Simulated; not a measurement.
# BCl3 + BHCl2: a complex and its separated parts, part 2 of 3

Gaussian basis. The steps go on from the part before.

## (9) PBE0-D4/def2-TZVPP

The inputs:

parta/in.yaml

```yaml
crystal:
  periodic: [false, false, false]
  atoms:
    - {symbol: B, position_ang: [-1.315201, -1.206179, -0.341448]}
    - {symbol: Cl, position_ang: [-1.142130, -1.082297, 1.382568]}
    - {symbol: Cl, position_ang: [-0.379488, -2.371008, -1.227699]}
    - {symbol: Cl, position_ang: [-2.424540, -0.165092, -1.179466]}
basis:
  gaussian: {orbitals: def2-TZVPP}
hamiltonian: {xc: pbe0, dispersion: d4}
output: {orbitals: {seedname: orbitals}}
```

partb/in.yaml

```yaml
crystal:
  periodic: [false, false, false]
  atoms:
    - {symbol: B, position_ang: [1.266345, 1.164732, 0.225885]}
    - {symbol: H, position_ang: [0.826802, 0.793688, -0.812274]}
    - {symbol: Cl, position_ang: [0.565720, 2.543005, 1.010624]}
    - {symbol: Cl, position_ang: [2.602491, 0.323053, 0.941807]}
basis:
  gaussian: {orbitals: def2-TZVPP}
hamiltonian: {xc: pbe0, dispersion: d4}
output: {orbitals: {seedname: orbitals}}
```

One command serves all of them, each in its own folder.

Started as:

```console
dft run in.yaml --threads 8 --pin off --events-out ev --progress --plain --max-ram 19148MiB
```

Log of parta, shortened:

```text
Functional definition: PBE0
  name "PBE0"
  cite "Adamo & Barone, J. Chem. Phys. 110, 6158 (1999) doi:10.1063/1.478522"
  cite "Perdew, Burke & Ernzerhof, Phys. Rev. Lett. 77, 3865 (1996) doi:10.1103/PhysRevLett.77.3865"
  parent pbe
[...]
1144 factors; their error is unknown
[...]
mean field -38235.69873719 eV, -1405.1360115043 hartree, gradient 2.7e-5 eV, S^2 0.000000; 0 other end points of the search recorded, 0 dependent functions left out
reference -38235.69876263 eV, -1405.1360124391 hartree; 28, 28 occupied and 129, 129 virtual orbitals, 1144 factors
Total energy: -38235.81336687 eV, -1405.1402240674 hartree
```

partb printed, shortened:

```text
[... 5 set-up lines as earlier in the session ...]
[...]
878 factors; their error is unknown
[...]
mean field -25731.61481247 eV, -945.6194028433 hartree, gradient 1.9e-5 eV, S^2 0.000000; 0 other end points of the search recorded, 0 dependent functions left out
reference -25731.61483720 eV, -945.6194037522 hartree; 20, 20 occupied and 109, 109 virtual orbitals, 878 factors
Total energy: -25731.68099223 eV, -945.6218349047 hartree
```

Times: 2.1 s (parta), 1.8 s (partb) on 8 threads of Intel Xeon at 2.50GHz, shared host; peak memory 0.61 GiB.

## (10) B3LYP-D4/def2-TZVPP

The same edit goes into each in.yaml of step 9 (parta, partb):

```diff
-hamiltonian: {xc: pbe0, dispersion: d4}
-output: {orbitals: {seedname: orbitals}}
+hamiltonian: {xc: {name: B3LYP}, dispersion: d4}
```

One command serves all of them, each in its own folder.

Started as:

```console
dft run in.yaml --threads 8 --pin off --events-out ev --progress --plain --max-ram 19148MiB
```

Output in parta, shortened:

```text
Functional definition: B3LYP
  name "B3LYP"
  cite "Stephens, Devlin, Chabalowski & Frisch, J. Phys. Chem. 98, 11623 (1994) doi:10.1021/j100096a001"
[... 2 set-up lines as earlier in the session ...]
  cite "Vosko, Wilk & Nusair, Can. J. Phys. 58, 1200 (1980) doi:10.1139/p80-159"
[...]
1108 factors; their error is unknown
[...]
mean field -38250.12478301 eV, -1405.6661589097 hartree, gradient 1.8e-5 eV, S^2 0.000000; 0 other end points of the search recorded, 0 dependent functions left out
reference -38250.12502232 eV, -1405.6661677042 hartree; 28, 28 occupied and 129, 129 virtual orbitals, 1108 factors
Total energy: -38250.35145642 eV, -1405.6744890040 hartree
```

partb printed, shortened:

```text
[... 6 set-up lines as earlier in the session ...]
[...]
854 factors; their error is unknown
[...]
mean field -25741.77048735 eV, -945.9926170115 hartree, gradient 1.0e-5 eV, S^2 0.000000; 0 other end points of the search recorded, 0 dependent functions left out
reference -25741.77071049 eV, -945.9926252116 hartree; 20, 20 occupied and 109, 109 virtual orbitals, 854 factors
Total energy: -25741.90203220 eV, -945.9974511956 hartree
```

Times: 2.2 s (parta), 1.9 s (partb) on 8 threads of Intel Xeon at 2.50GHz, shared host; peak memory 0.61 GiB.

## (11) r2SCAN0-D4/def2-TZVPP

The same edit goes into each in.yaml of step 10 (parta, partb):

```diff
-hamiltonian: {xc: {name: B3LYP}, dispersion: d4}
+hamiltonian: {xc: {name: r2SCAN0}, dispersion: d4}
```

One command serves all of them, each in its own folder.

Started as:

```console
dft run in.yaml --threads 8 --pin off --events-out ev --progress --plain --max-ram 19148MiB
```

Output in parta, shortened:

```text
Functional definition: r2SCAN0
  name "r2SCAN0"
  cite "Bursch, Neugebauer, Ehlert & Grimme, J. Chem. Phys. 156, 134105 (2022) doi:10.1063/5.0086040"
[... 3 set-up lines as earlier in the session ...]
[...]
1144 factors; their error is unknown
[...]
mean field -38245.77200049 eV, -1405.5061971027 hartree, gradient 2.8e-5 eV, S^2 0.000000; 0 other end points of the search recorded, 0 dependent functions left out
reference -38245.77200734 eV, -1405.5061973545 hartree; 28, 28 occupied and 129, 129 virtual orbitals, 1144 factors
Total energy: -38245.80766197 eV, -1405.5075076380 hartree
```

Log of partb, shortened:

```text
[... 6 set-up lines as earlier in the session ...]
[...]
878 factors; their error is unknown
[...]
mean field -25738.51167005 eV, -945.8728576844 hartree, gradient 3.5e-5 eV, S^2 0.000000; 0 other end points of the search recorded, 0 dependent functions left out
reference -25738.51167692 eV, -945.8728579370 hartree; 20, 20 occupied and 109, 109 virtual orbitals, 878 factors
Total energy: -25738.53226321 eV, -945.8736144690 hartree
```

They took 3 s (parta), 2.6 s (partb) on 8 threads of Intel Xeon at 2.50GHz, shared host; peak memory 0.61 GiB.

## (12) BHLYP-D4/def2-TZVPP

Each input of step 11 (parta, partb) changes in the same lines:

```diff
-hamiltonian: {xc: {name: r2SCAN0}, dispersion: d4}
+hamiltonian: {xc: {name: BHLYP}, dispersion: d4}
```

Each run has its own folder and the same command.

Started as:

```console
dft run in.yaml --threads 8 --pin off --events-out ev --progress --plain --max-ram 19148MiB
```

Log of parta, shortened:

```text
Functional definition: BHLYP
  name "BHLYP"
  cite "Becke, J. Chem. Phys. 98, 1372 (1993) doi:10.1063/1.464304"
[... 2 set-up lines as earlier in the session ...]
[...]
1241 factors; their error is unknown
[...]
mean field -38248.57712748 eV, -1405.6092836181 hartree, gradient 8.9e-5 eV, S^2 0.000000; 0 other end points of the search recorded, 0 dependent functions left out
reference -38248.57729079 eV, -1405.6092896197 hartree; 28, 28 occupied and 129, 129 virtual orbitals, 1241 factors
Total energy: -38248.76422249 eV, -1405.6161592328 hartree
```

Log of partb, shortened:

```text
[... 5 set-up lines as earlier in the session ...]
[...]
956 factors; their error is unknown
[...]
mean field -25740.52002176 eV, -945.9466632486 hartree, gradient 3.4e-5 eV, S^2 0.000000; 0 other end points of the search recorded, 0 dependent functions left out
reference -25740.52017260 eV, -945.9466687918 hartree; 20, 20 occupied and 109, 109 virtual orbitals, 956 factors
Total energy: -25740.62488468 eV, -945.9505168897 hartree
```

Times: 2 s (parta), 1.9 s (partb) on 8 threads of Intel Xeon at 2.50GHz, shared host; peak memory 0.61 GiB.

## (13) CAM-B3LYP-D4/def2-TZVPP

Each input of step 12 (parta, partb) changes in the same lines:

```diff
-hamiltonian: {xc: {name: BHLYP}, dispersion: d4}
+hamiltonian: {xc: {name: CAM-B3LYP}, dispersion: d4}
```

The same command starts each run, in its folder.

Started as:

```console
dft run in.yaml --threads 8 --pin off --events-out ev --progress --plain --max-ram 19148MiB
```

parta printed, shortened:

```text
Functional definition: CAM-B3LYP
  name "CAM-B3LYP"
  cite "Yanai, Tew & Handy, Chem. Phys. Lett. 393, 51 (2004) doi:10.1016/j.cplett.2004.06.011"
  cite "Iikura, Tsuneda, Yanai & Hirao, J. Chem. Phys. 115, 3540 (2001) doi:10.1063/1.1383587"
[... 2 set-up lines as earlier in the session ...]
[...]
1108 factors; their error is unknown
185 factors; integrals over basis functions are off by at most 1.8e-5 eV
[...]
mean field -38249.55862720 eV, -1405.6453530676 hartree, gradient 8.8e-5 eV, S^2 0.000000; 0 other end points of the search recorded, 0 dependent functions left out
reference -38249.55874391 eV, -1405.6453573567 hartree; 28, 28 occupied and 129, 129 virtual orbitals, 1108 factors
Total energy: -38249.67689559 eV, -1405.6496993507 hartree
```

Log of partb, shortened:

```text
[... 6 set-up lines as earlier in the session ...]
[...]
  # Exact exchange under (alpha + beta erf(omega r))/r, Becke's under what is left of 1/r.
[...]
854 factors; their error is unknown
161 factors; integrals over basis functions are off by at most 1.2e-5 eV
[...]
mean field -25741.09312855 eV, -945.9677245346 hartree, gradient 3.4e-5 eV, S^2 0.000000; 0 other end points of the search recorded, 0 dependent functions left out
reference -25741.09323730 eV, -945.9677285311 hartree; 20, 20 occupied and 109, 109 virtual orbitals, 854 factors
Total energy: -25741.16076458 eV, -945.9702101128 hartree
```

Times: 3 s (parta), 2.4 s (partb) on 8 threads of Intel Xeon at 2.50GHz, shared host; peak memory 0.61 GiB.

## (14) wB97X-V/def2-TZVPP

Each input of step 13 (parta, partb) changes in the same lines:

```diff
-hamiltonian: {xc: {name: CAM-B3LYP}, dispersion: d4}
+hamiltonian: {xc: {name: wB97X-V}}
```

The same command starts each run, in its folder.

Started as:

```console
dft run in.yaml --threads 8 --pin off --events-out ev --progress --plain --max-ram 19148MiB
```

parta printed, shortened:

```text
Functional definition: wB97X-V
  name "wB97X-V"
  cite "Mardirossian & Head-Gordon, Phys. Chem. Chem. Phys. 16, 9904 (2014) doi:10.1039/C3CP54374A"
[... 2 set-up lines as earlier in the session ...]
[...]
      + integral(e_c_pw_opposite_spin*poly(b97_u_opposite, cos0, cos1)) + vv10(b, c)
1099 factors; their error is unknown
166 factors; integrals over basis functions are off by at most 4.5e-5 eV
[...]
mean field -38243.19361337 eV, -1405.4114431236 hartree, gradient 3.1e-5 eV, S^2 0.000000; 0 other end points of the search recorded, 0 dependent functions left out
reference -38243.19361183 eV, -1405.4114430671 hartree; 28, 28 occupied and 129, 129 virtual orbitals, 1099 factors
Total energy: -38243.19361183 eV, -1405.4114430671 hartree
```

partb printed, shortened:

```text
[... 5 set-up lines as earlier in the session ...]
[...]
      + integral(e_c_pw_opposite_spin*poly(b97_u_opposite, cos0, cos1)) + vv10(b, c)
848 factors; their error is unknown
147 factors; integrals over basis functions are off by at most 4.4e-5 eV
[...]
mean field -25736.94896501 eV, -945.8154293334 hartree, gradient 6.8e-5 eV, S^2 0.000000; 0 other end points of the search recorded, 0 dependent functions left out
reference -25736.94896349 eV, -945.8154292776 hartree; 20, 20 occupied and 109, 109 virtual orbitals, 848 factors
Total energy: -25736.94896349 eV, -945.8154292776 hartree
```

Times: 4.6 s (parta), 3.5 s (partb) on 8 threads of Intel Xeon at 2.50GHz, shared host; peak memory 0.61 GiB.

## (15) wB97M-V/def2-TZVPP

Each input of step 14 (parta, partb) changes in the same lines:

```diff
-hamiltonian: {xc: {name: wB97X-V}}
+hamiltonian: {xc: {name: wB97M-V}}
```

The same command starts each run, in its folder.

Started as:

```console
dft run in.yaml --threads 8 --pin off --events-out ev --progress --plain --max-ram 19148MiB
```

Output in parta, shortened:

```text
Functional definition: wB97M-V
  name "wB97M-V"
  cite "Mardirossian & Head-Gordon, J. Chem. Phys. 144, 214110 (2016) doi:10.1063/1.4952647"
[... 2 set-up lines as earlier in the session ...]
  # Of w^i u^j: cxij and so on, Table III.
[...]
  gx(w, u) = 1 - cx + cx01*u + cx10*w
[...]
      + integral(e_c_pw_mod_opposite_spin*gos(b97_w_opposite, b97_u_opposite)) + vv10(b, c)
1099 factors; their error is unknown
166 factors; integrals over basis functions are off by at most 4.5e-5 eV
[...]
mean field -38246.97295834 eV, -1405.5503314894 hartree, gradient 3.0e-5 eV, S^2 0.000000; 0 other end points of the search recorded, 0 dependent functions left out
reference -38246.97299559 eV, -1405.5503328586 hartree; 28, 28 occupied and 129, 129 virtual orbitals, 1099 factors
Total energy: -38246.97299559 eV, -1405.5503328586 hartree
```

Output in partb, shortened:

```text
[... 5 set-up lines as earlier in the session ...]
  # Of w^i u^j: cxij and so on, Table III.
[...]
  gx(w, u) = 1 - cx + cx01*u + cx10*w
[...]
      + integral(e_c_pw_mod_opposite_spin*gos(b97_w_opposite, b97_u_opposite)) + vv10(b, c)
848 factors; their error is unknown
147 factors; integrals over basis functions are off by at most 4.4e-5 eV
[...]
mean field -25739.26855613 eV, -945.9006727350 hartree, gradient 1.4e-5 eV, S^2 0.000000; 0 other end points of the search recorded, 0 dependent functions left out
reference -25739.26859313 eV, -945.9006740946 hartree; 20, 20 occupied and 109, 109 virtual orbitals, 848 factors
Total energy: -25739.26859313 eV, -945.9006740946 hartree
```

They took 4.5 s (parta), 4.1 s (partb) on 8 threads of Intel Xeon at 2.50GHz, shared host; peak memory 0.61 GiB.

## (16) B2PLYP/def2-TZVPP

Each input of step 15 (parta, partb) changes in the same lines:

```diff
-hamiltonian: {xc: {name: wB97M-V}}
+hamiltonian: {xc: {name: B2PLYP}}
```

Each run has its own folder and the same command.

Started as:

```console
dft run in.yaml --threads 8 --pin off --events-out ev --progress --plain --max-ram 19148MiB
```

parta printed, shortened:

```text
Functional definition: B2PLYP
  name "B2PLYP"
  cite "Grimme, J. Chem. Phys. 124, 034108 (2006) doi:10.1063/1.2148954"
[... 2 set-up lines as earlier in the session ...]
[...]
954 factors; integrals over basis functions are off by at most 6.9e-4 eV
[...]
mean field -38231.78535534 eV, -1404.9921973738 hartree, gradient 3.1e-6 eV, S^2 0.000000; 0 other end points of the search recorded, 0 dependent functions left out
16 core orbitals not correlated: weight in the atoms' cores, before any rotation towards them, 1.000 or more for the frozen orbitals, at most 0.000 for the correlated occupied ones
reference -38231.78550801 eV, -1404.9922029844 hartree; 12, 12 occupied and 129, 129 virtual orbitals, 954 factors
second order -21.98273878 eV of doubles, -0.00000000 eV of singles
Total energy: -38237.72084748 eV, -1405.2103226868 hartree
```

Output in partb, shortened:

```text
[... 5 set-up lines as earlier in the session ...]
[...]
772 factors; integrals over basis functions are off by at most 5.4e-4 eV
[...]
mean field -25728.80847154 eV, -945.5162717165 hartree, gradient 7.0e-6 eV, S^2 0.000000; 0 other end points of the search recorded, 0 dependent functions left out
11 core orbitals not correlated: weight in the atoms' cores, before any rotation towards them, 1.000 or more for the frozen orbitals, at most 0.000 for the correlated occupied ones
reference -25728.80861260 eV, -945.5162769003 hartree; 9, 9 occupied and 109, 109 virtual orbitals, 772 factors
second order -15.86289325 eV of doubles, -0.00000000 eV of singles
Total energy: -25733.09159378 eV, -945.6736735555 hartree
```

Times: 4.3 s (parta), 3.2 s (partb) on 8 threads of Intel Xeon at 2.50GHz, shared host; peak memory 0.61 GiB.

## (17) PBE-QIDH/def2-TZVPP

The same edit goes into each in.yaml of step 16 (parta, partb):

```diff
-hamiltonian: {xc: {name: B2PLYP}}
+hamiltonian: {xc: {name: PBE-QIDH}}
```

Each run has its own folder and the same command.

Started as:

```console
dft run in.yaml --threads 8 --pin off --events-out ev --progress --plain --max-ram 19148MiB
```

Log of parta, shortened:

```text
Functional definition: PBE-QIDH
  name "PBE-QIDH"
  cite "Brémond, Sancho-García, Pérez-Jiménez & Adamo, J. Chem. Phys. 141, 031101 (2014) doi:10.1063/1.4890314"
[... 1 set-up line as earlier in the session ...]
[...]
954 factors; integrals over basis functions are off by at most 6.9e-4 eV
[...]
mean field -38222.02279801 eV, -1404.6334300094 hartree, gradient 5.9e-6 eV, S^2 0.000000; 0 other end points of the search recorded, 0 dependent functions left out
16 core orbitals not correlated: weight in the atoms' cores, before any rotation towards them, 1.000 or more for the frozen orbitals, at most 0.000 for the correlated occupied ones
reference -38222.02280827 eV, -1404.6334303862 hartree; 12, 12 occupied and 129, 129 virtual orbitals, 954 factors
second order -20.38047869 eV of doubles, -0.00000000 eV of singles
Total energy: -38228.81630116 eV, -1404.8830866454 hartree
```

Log of partb, shortened:

```text
[... 4 set-up lines as earlier in the session ...]
[...]
772 factors; integrals over basis functions are off by at most 5.4e-4 eV
[...]
mean field -25722.09057017 eV, -945.2693933946 hartree, gradient 7.8e-6 eV, S^2 0.000000; 0 other end points of the search recorded, 0 dependent functions left out
11 core orbitals not correlated: weight in the atoms' cores, before any rotation towards them, 1.000 or more for the frozen orbitals, at most 0.000 for the correlated occupied ones
reference -25722.09057999 eV, -945.2693937553 hartree; 9, 9 occupied and 109, 109 virtual orbitals, 772 factors
second order -14.70815855 eV of doubles, -0.00000000 eV of singles
Total energy: -25726.99329950 eV, -945.4495653743 hartree
```

Wall times: 4.6 s (parta), 2.6 s (partb) on 8 threads of Intel Xeon at 2.50GHz, shared host; peak memory 0.61 GiB.

(Continued in part 3 of 3.)
